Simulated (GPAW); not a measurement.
## CuCl2 in GPAW: the effect of strain biaxial xy

CuCl2:

```xyz
3
Lattice="4.3398 0.0000 0.0000 0.0000 4.3398 0.0000 0.0000 0.0000 4.3177" Properties=species:S:1:pos:R:3 pbc="T T T"
Cu    0.0000    0.0000    0.0000
Cl    0.0000    2.1699    0.0000
Cl    2.1699    0.0000    0.0000
```

Measurements of this composition are mostly on another form, of space group No. 12.

Alike in all runs:

| Quantity | Value |
| --- | --- |
| Program | GPAW 26.7.0 |
| Task | single point |
| Functional | PBEsol |
| Potentials or basis | PAW data sets generated in the run's folder for this functional |
| Cutoff | 600 eV |
| Basis | pw |
| k mesh | 6 × 6 × 6 |
| Occupations | fermi-dirac, width 0.05 eV |
| Spin | no spin polarisation |
| Maxiter | 150 |

```tsv
strain biaxial xy	pressure (GPa)
-0.04	?
-0.02	1.0
-0.01	-0.2
0	-1.3
0.01	-2.2
0.02	-3.0
0.04	-4.3
```

Task: What does the run with strain biaxial xy -0.04 give?

Result: Pressure 4.1 GPa.

Worked out: A parabola through the other rows of the pressure, of slope -150 GPa per unit of strain biaxial xy there, extrapolates to 3.7 GPa, against the run's 4.1.

Caveats: with these Cu and Au data sets, volumes or pressures lay over 1.5 % or 2 GPa off other programs in two to four cells of ten; the density grid can change from cell to cell, which puts small steps into energies and stress; this functional lacks dispersion, which binds the layers, so the pressure and a relaxed spacing across them are unreliable; an odd number of electrons without spin polarisation forces a metal; a magnetic or distorted state may lie lower; the run has no spin polarisation.

Time and hardware: 7 timed runs behind this (PBEsol single point; inputs of 3 atoms) needed 42 to 55 s of wall time each (median 52 s), on one thread of Arm Neoverse V2. The hosts were shared with other jobs, which can slow a run.
